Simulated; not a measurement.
# C12H12Ge: one molecule under many settings, part 2 of 2

Gaussian basis; the settings change from run to run.

## 8. B3LYP5/def2-TZVP

Options: atoms shaken by 0.03 Å, a grid of angular degree 23.

in.yaml

```yaml
crystal:
  periodic: [false, false, false]
  atoms:
    - {symbol: C, position_ang: [0.246068, -3.929978, -0.731157]}
    - {symbol: C, position_ang: [-0.608924, -3.170811, -1.416614]}
    - {symbol: C, position_ang: [-1.086598, -1.969392, -1.009344]}
    - {symbol: C, position_ang: [-0.801032, -1.549279, 0.293967]}
    - {symbol: Ge, position_ang: [-1.484768, 0.185540, 0.945549]}
    - {symbol: C, position_ang: [-0.249694, 1.660172, 0.457637]}
    - {symbol: C, position_ang: [0.740107, 1.997249, 1.186934]}
    - {symbol: C, position_ang: [1.608363, 3.044700, 0.734942]}
    - {symbol: C, position_ang: [1.317296, 3.692231, -0.387365]}
    - {symbol: C, position_ang: [0.335695, 3.306473, -1.228696]}
    - {symbol: C, position_ang: [-0.492166, 2.317581, -0.747654]}
    - {symbol: C, position_ang: [0.169702, -2.269771, 1.077362]}
    - {symbol: C, position_ang: [0.671052, -3.462757, 0.586437]}
    - {symbol: H, position_ang: [0.649137, -4.807525, -1.039958]}
    - {symbol: H, position_ang: [-0.908810, -3.566039, -2.486710]}
    - {symbol: H, position_ang: [-1.814268, -1.458001, -1.637028]}
    - {symbol: H, position_ang: [-1.540174, 0.116912, 2.440393]}
    - {symbol: H, position_ang: [-2.861448, 0.426832, 0.352075]}
    - {symbol: H, position_ang: [0.926113, 1.554085, 2.166469]}
    - {symbol: H, position_ang: [2.414852, 3.361141, 1.445041]}
    - {symbol: H, position_ang: [2.062107, 4.513087, -0.684124]}
    - {symbol: H, position_ang: [0.195037, 3.809668, -2.152260]}
    - {symbol: H, position_ang: [-1.417423, 2.052254, -1.472752]}
    - {symbol: H, position_ang: [0.401250, -1.908712, 2.108933]}
    - {symbol: H, position_ang: [1.322984, -4.020722, 1.192761]}
basis:
  gaussian: {orbitals: def2-TZVP, final_grid: {core_spheres: 8, valence_spheres: 7, degree: 23}}
hamiltonian: {xc: {name: B3LYP5}}
output: {forces: true}
```

On the command line:

```sh
$ dft run in.yaml --threads 11 --pin off --events-out ev --progress --plain --max-ram 174080MiB --backend cuda --devices 0, --max-vram 75GiB
```

What it wrote (excerpt; [...] marks lines left out):

```text
Functional definition: B3LYP5
  name "B3LYP5"
  cite "Stephens, Devlin, Chabalowski & Frisch, J. Phys. Chem. 98, 11623 (1994) doi:10.1021/j100096a001"
  cite "Becke, Phys. Rev. A 38, 3098 (1988) doi:10.1103/PhysRevA.38.3098"
  cite "Lee, Yang & Parr, Phys. Rev. B 37, 785 (1988) doi:10.1103/PhysRevB.37.785"
  cite "Vosko, Wilk & Nusair, Can. J. Phys. 58, 1200 (1980) doi:10.1139/p80-159"
[...]
3077 factors; their error is unknown
[...]
mean field -69150.21609673 eV, -2541.2235698548 hartree, gradient 1.7e-5 eV, S^2 0.000000; 0 other end points of the search recorded, 0 dependent functions left out
[...]
reference -69150.21649735 eV, -2541.2235845774 hartree; 58, 58 occupied and 434, 434 virtual orbitals, 3077 factors
Total energy: -69150.21649735 eV, -2541.2235845774 hartree
Atom 0 at     0.246068    -3.929978    -0.731157 Å, force     1.286916     2.026475     4.719540 eV/Å
[...]
Atom 15 at    -1.814268    -1.458001    -1.637028 Å, force     0.218800     0.132138     0.173520 eV/Å
Atom 16 at    -1.540174     0.116912     2.440393 Å, force    -0.086653    -0.028556     0.861590 eV/Å
Atom 17 at    -2.861448     0.426832     0.352075 Å, force    -0.333922     0.115956    -0.169862 eV/Å
Atom 18 at     0.926113     1.554085     2.166469 Å, force     0.117270    -0.017396    -0.218065 eV/Å
Atom 19 at     2.414852     3.361141     1.445041 Å, force    -0.647842    -0.207476    -0.987991 eV/Å
Atom 20 at     2.062107     4.513087    -0.684124 Å, force    -1.309992    -1.025580     0.246574 eV/Å
Atom 21 at     0.195037     3.809668    -2.152260 Å, force    -0.339247     0.217595    -0.693455 eV/Å
Atom 22 at    -1.417423     2.052254    -1.472752 Å, force     2.096282     0.294840     1.973908 eV/Å
Atom 23 at     0.401250    -1.908712     2.108933 Å, force    -0.056163    -0.410689    -1.002151 eV/Å
Atom 24 at     1.322984    -4.020722     1.192761 Å, force     0.860688    -0.812057     0.476484 eV/Å
Dipole moment:     0.114196    -0.018701    -0.058305 e Å
```

Wall time 5.5 s (1 × H100 with 11 threads of AMD EPYC 7R13, shared host); peak host memory 1.2 GiB.

Largest force 6.929 eV/Å, dipole 0.62 D.

## 9. revPBE/6-31G*

Set apart from the defaults: multiplicity 3, a point charge of 2.00 e beside it, D3(BJ) with three-body dispersion, high accuracy.

in.yaml

```yaml
crystal:
  periodic: [false, false, false]
  atoms:
    - {symbol: C, position_ang: [0.280774, -3.916238, -0.683863]}
    - {symbol: C, position_ang: [-0.609029, -3.185335, -1.456918]}
    - {symbol: C, position_ang: [-1.133498, -1.995906, -0.972960]}
    - {symbol: C, position_ang: [-0.777556, -1.519144, 0.286773]}
    - {symbol: Ge, position_ang: [-1.468776, 0.180562, 0.938885]}
    - {symbol: C, position_ang: [-0.309567, 1.651201, 0.404615]}
    - {symbol: C, position_ang: [0.761457, 2.040303, 1.206139]}
    - {symbol: C, position_ang: [1.614073, 3.059167, 0.807421]}
    - {symbol: C, position_ang: [1.405034, 3.704851, -0.402117]}
    - {symbol: C, position_ang: [0.341236, 3.329816, -1.209064]}
    - {symbol: C, position_ang: [-0.508992, 2.310465, -0.806368]}
    - {symbol: C, position_ang: [0.115050, -2.265172, 1.053311]}
    - {symbol: C, position_ang: [0.642046, -3.455103, 0.573245]}
    - {symbol: H, position_ang: [0.690215, -4.847004, -1.059870]}
    - {symbol: H, position_ang: [-0.897352, -3.543762, -2.438850]}
    - {symbol: H, position_ang: [-1.832794, -1.437559, -1.587761]}
    - {symbol: H, position_ang: [-1.532610, 0.131801, 2.477310]}
    - {symbol: H, position_ang: [-2.869108, 0.410453, 0.339363]}
    - {symbol: H, position_ang: [0.935041, 1.547714, 2.157961]}
    - {symbol: H, position_ang: [2.442301, 3.351421, 1.443359]}
    - {symbol: H, position_ang: [2.069513, 4.502512, -0.714455]}
    - {symbol: H, position_ang: [0.171623, 3.834148, -2.153878]}
    - {symbol: H, position_ang: [-1.340498, 2.031647, -1.446367]}
    - {symbol: H, position_ang: [0.403219, -1.919809, 2.041451]}
    - {symbol: H, position_ang: [1.334497, -4.024927, 1.182840]}
basis:
  gaussian: {orbitals: "6-31G*", point_charges: [{charge: 2.00, position_ang: [5.824, -0.147, -0.238]}]}
magnetization: {spin_polarized: true, initial_magnetization: 2}
hamiltonian: {xc: {name: revPBE}, dispersion: d3bjatm}
accuracy: high
output: {forces: true}
```

On the command line:

```sh
$ dft run in.yaml --threads 11 --pin off --events-out ev --progress --plain --max-ram 174080MiB --backend cpu
```

What it wrote (excerpt; [...] marks lines left out):

```text
Functional definition: revPBE
  name "revPBE"
  cite "Zhang & Yang, Phys. Rev. Lett. 80, 890 (1998) doi:10.1103/PhysRevLett.80.890"
  cite "Perdew, Burke & Ernzerhof, Phys. Rev. Lett. 77, 3865 (1996) doi:10.1103/PhysRevLett.77.3865"
[...]
5694 factors; integrals over basis functions are off by at most 1.3e-7 eV
[...]
mean field -69138.08630296 eV, -2540.7778081557 hartree, gradient 5.9e-8 eV, S^2 2.020066; 12 other end points of the search recorded, 0 dependent functions left out
[...]
reference -69138.08630905 eV, -2540.7778083794 hartree; 59, 57 occupied and 180, 182 virtual orbitals, 5694 factors
Total energy: -69140.09430176 eV, -2540.8516007504 hartree
Atom 0 at     0.280774    -3.916238    -0.683863 Å, force     2.677412    -2.897957     1.284217 eV/Å
Atom 1 at    -0.609029    -3.185335    -1.456918 Å, force    -3.093190     2.870112    -2.375001 eV/Å
[...]
Atom 15 at    -1.832794    -1.437559    -1.587761 Å, force    -0.231008     0.144242    -0.186920 eV/Å
Atom 16 at    -1.532610     0.131801     2.477310 Å, force     0.129327    -0.007159     0.259357 eV/Å
Atom 17 at    -2.869108     0.410453     0.339363 Å, force    -0.110792     0.063812    -0.168363 eV/Å
Atom 18 at     0.935041     1.547714     2.157961 Å, force    -0.018710    -0.150968     0.414798 eV/Å
Atom 19 at     2.442301     3.351421     1.443359 Å, force     0.304656     0.224285     0.355170 eV/Å
Atom 20 at     2.069513     4.502512    -0.714455 Å, force     0.206025     0.356941    -0.112716 eV/Å
Atom 21 at     0.171623     3.834148    -2.153878 Å, force    -0.100964     0.206482    -0.308041 eV/Å
Atom 22 at    -1.340498     2.031647    -1.446367 Å, force    -0.289341    -0.078010    -0.196455 eV/Å
Atom 23 at     0.403219    -1.919809     2.041451 Å, force     0.029883     0.046680     0.393109 eV/Å
Atom 24 at     1.334497    -4.024927     1.182840 Å, force     0.196319    -0.262232     0.274127 eV/Å
Dipole moment:    -0.429662    -0.217865    -0.257208 e Å
```

Run time: 63 s. Hardware: 11 threads of AMD EPYC 7R13, shared host; peak memory 2.2 GiB.

Largest force 4.863 eV/Å, dipole 2.62 D, ⟨S²⟩ 2.020.

## 10. wB97X-V/6-31G*

This run has atoms shaken by 0.08 Å, density fitting with def2-universal-jkfit, finite nuclei, the search for lower states set to off.

in.yaml

```yaml
crystal:
  periodic: [false, false, false]
  atoms:
    - {symbol: C, position_ang: [0.337112, -3.927641, -0.726646]}
    - {symbol: C, position_ang: [-0.730304, -3.202773, -1.353783]}
    - {symbol: C, position_ang: [-1.120707, -1.998885, -1.015284]}
    - {symbol: C, position_ang: [-0.898964, -1.626375, 0.487700]}
    - {symbol: Ge, position_ang: [-1.321508, 0.271048, 0.988962]}
    - {symbol: C, position_ang: [-0.266818, 1.640101, 0.374498]}
    - {symbol: C, position_ang: [0.598892, 2.004757, 1.180267]}
    - {symbol: C, position_ang: [1.609510, 3.033450, 0.814196]}
    - {symbol: C, position_ang: [1.450356, 3.714513, -0.457462]}
    - {symbol: C, position_ang: [0.222866, 3.329023, -1.124959]}
    - {symbol: C, position_ang: [-0.588807, 2.287133, -0.757374]}
    - {symbol: C, position_ang: [0.093030, -2.149778, 1.048980]}
    - {symbol: C, position_ang: [0.613771, -3.313691, 0.542445]}
    - {symbol: H, position_ang: [0.723921, -4.857926, -1.083004]}
    - {symbol: H, position_ang: [-0.949619, -3.587725, -2.392341]}
    - {symbol: H, position_ang: [-1.840316, -1.483483, -1.579656]}
    - {symbol: H, position_ang: [-1.465386, 0.096697, 2.667838]}
    - {symbol: H, position_ang: [-2.906635, 0.256163, 0.420524]}
    - {symbol: H, position_ang: [0.914064, 1.449906, 2.198120]}
    - {symbol: H, position_ang: [2.537888, 3.497919, 1.304626]}
    - {symbol: H, position_ang: [2.054197, 4.573935, -0.795100]}
    - {symbol: H, position_ang: [0.247530, 3.801396, -2.166725]}
    - {symbol: H, position_ang: [-1.296803, 1.918629, -1.472784]}
    - {symbol: H, position_ang: [0.352058, -1.892739, 2.102847]}
    - {symbol: H, position_ang: [1.427233, -3.976021, 1.214600]}
basis:
  gaussian: {orbitals: "6-31G*", fitting: {mean_field: def2-universal-jkfit}, nuclear_model: gaussian}
hamiltonian: {xc: {name: wB97X-V}}
scf: {lower_state_search: off}
output: {forces: true}
```

The command is unchanged.

What it wrote (excerpt; [...] marks lines left out):

```text
Functional definition: wB97X-V
  name "wB97X-V"
  cite "Mardirossian & Head-Gordon, Phys. Chem. Chem. Phys. 16, 9904 (2014) doi:10.1039/C3CP54374A"
  cite "Becke, J. Chem. Phys. 107, 8554 (1997) doi:10.1063/1.475007"
  cite "Vydrov & Van Voorhis, J. Chem. Phys. 133, 244103 (2010) doi:10.1063/1.3521275"
[...]
      + integral(e_c_pw_opposite_spin*poly(b97_u_opposite, cos0, cos1)) + vv10(b, c)
[...]
1382 factors; integrals over basis functions are off by at most 9.0e-2 eV
1382 factors; integrals over basis functions are off by at most 3.1e-7 eV
[...]
mean field -69135.80940708 eV, -2540.6941337754 hartree, gradient 3.9e-6 eV, S^2 0.000000; 0 other end points of the search recorded, 0 dependent functions left out
[...]
reference -69135.80940471 eV, -2540.6941336885 hartree; 58, 58 occupied and 181, 181 virtual orbitals, 1382 factors
[...]
Atom 17 at    -2.906635     0.256163     0.420524 Å, force     1.545305     0.614362     0.504875 eV/Å
Atom 18 at     0.914064     1.449906     2.198120 Å, force    -1.225200     1.156862    -2.278457 eV/Å
Atom 19 at     2.537888     3.497919     1.304626 Å, force    -1.581062    -1.696078     0.478165 eV/Å
Atom 20 at     2.054197     4.573935    -0.795100 Å, force    -0.125758    -0.712724     0.128531 eV/Å
Atom 21 at     0.247530     3.801396    -2.166725 Å, force    -1.180028    -0.679472     1.287272 eV/Å
Atom 22 at    -1.296803     1.918629    -1.472784 Å, force    -0.745762    -0.099529    -0.117153 eV/Å
Atom 23 at     0.352058    -1.892739     2.102847 Å, force     0.162313    -0.014692    -0.735661 eV/Å
Atom 24 at     1.427233    -3.976021     1.214600 Å, force    -2.058427     2.166253    -1.642257 eV/Å
Dipole moment:     0.394512     0.223917    -0.223004 e Å
Checks for a lower state left out: stability, starts, cluster_reference, orbital_swaps, neighbouring_geometries, increment
```

Wall time 6 s (11 threads of AMD EPYC 7R13, shared host); peak memory 1.1 GiB.

Largest force 15.165 eV/Å, dipole 2.43 D.

## 11. The runs in one table

```csv
level,charge,multiplicity,geometry,functions,energy (eV),time
rPW86-PBE/def2-mTZVP,0,1,relaxed,300,-69201.041,4.1 s
CAM-B3LYP/pcseg-2,0,1,relaxed,571,-69159.383,17 s
PBEsol/cc-pVTZ-DK,0,1,shaken,571,-69638.511,5.5 s
PBE0-DH/aug-cc-pVTZ,0,1,relaxed,887,-69138.229,36 s
PBE-QIDH/aug-pcseg-2,1,2,relaxed,887,-69119.350,89 s
r2SCAN50/x2c-TZVPPall,0,3,relaxed,588,-69744.534,13 s
B3LYP5/def2-TZVP,0,1,shaken,492,-69150.216,5.5 s
revPBE/6-31G*,0,3,"relaxed, point charge",239,-69140.094,63 s
wB97X-V/6-31G*,0,1,shaken,239,-69135.809,6 s
```

## 12. What came out

The summary covers parts 1 to 2.

```
                                         quantity                        value
                                             runs                            9
                                         quickest  rPW86-PBE/def2-mTZVP, 4.1 s
                                          slowest   PBE-QIDH/aug-pcseg-2, 89 s
spread of total energies, same state and geometry                      62.8 eV
                  dipole, same state and geometry               0.77 to 0.90 D
```

PBE-QIDH/aug-pcseg-2 took 22 times as long as rPW86-PBE/def2-mTZVP. The jobs differ in tasks and options as well as level. At the PBE0-D4/def2-TZVP geometry and in the same state, runs without warnings or point charges leave forces up to 0.37 eV/Å (rPW86-PBE/def2-mTZVP), against 15.2 eV/Å where the atoms were moved. At that geometry and state the dipole changes by 17 % between the lowest and highest value.
